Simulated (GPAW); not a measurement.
Crystal: GaGe.

```xyz
2
Lattice="0.0000 2.8978 2.8978 2.8978 0.0000 2.8978 2.8978 2.8978 0.0000" Properties=species:S:1:pos:R:3 pbc="T T T"
Ge    0.0000    0.0000    0.0000
Ga    1.4489    1.4489    1.4489
```

The cell comes from a database or a generator and needn't be the stable form of this composition.

* Program: GPAW 26.7.0
* Task: relaxation of cell and atoms
* Functional: PBEsol
* Dispersion: D3
* Potentials or basis: PAW data sets generated in the run's folder for this functional
* Cutoff: 600 eV
* Basis: pw
* k mesh: 8 × 8 × 8
* Occupations: fermi-dirac, width 0.05 eV
* Spin: no spin polarisation

At the start: pressure -2.6 GPa; volume 24.33 Å³/atom.

Problem. How do energy, volume and symmetry change on relaxing?

Solution. Over 4 steps the energy falls by 9.8 meV/atom and the volume is 23.16 Å³/atom (-4.8 %); space group F-43m (No. 216, to 0.05 Å).

Step by step:
```
step  energy change (eV)  largest force (eV/Å)  pressure (GPa)  volume (Å³)
   1              0.0000                0.0000           -2.58        48.67
   2             -0.0060                0.0000           -2.18        48.26
   3             -0.0195                0.0000            0.17        46.19
   4             -0.0196                0.0000           -0.01        46.33
```

Final structure:
```yaml
crystal:
  lattice:
    - [0.00000, 2.85064, 2.85064]
    - [2.85064, 0.00000, 2.85064]
    - [2.85064, 2.85064, 0.00000]
  atoms:
    - { symbol: Ge, position: [0.00000, 0.00000, 0.00000] }
    - { symbol: Ga, position: [0.25000, 0.25000, 0.25000] }
```

Caveat: the real-space grid changes only in steps as the cell moves; pairwise dispersion overbinds metals, which lowers pressure and volume.

Timing: the PBEsol+D3 cell relaxation behind this (2 atoms in its input) took 31 s (wall time) on one thread of Arm Neoverse V2. The host was shared, so the time is rough.
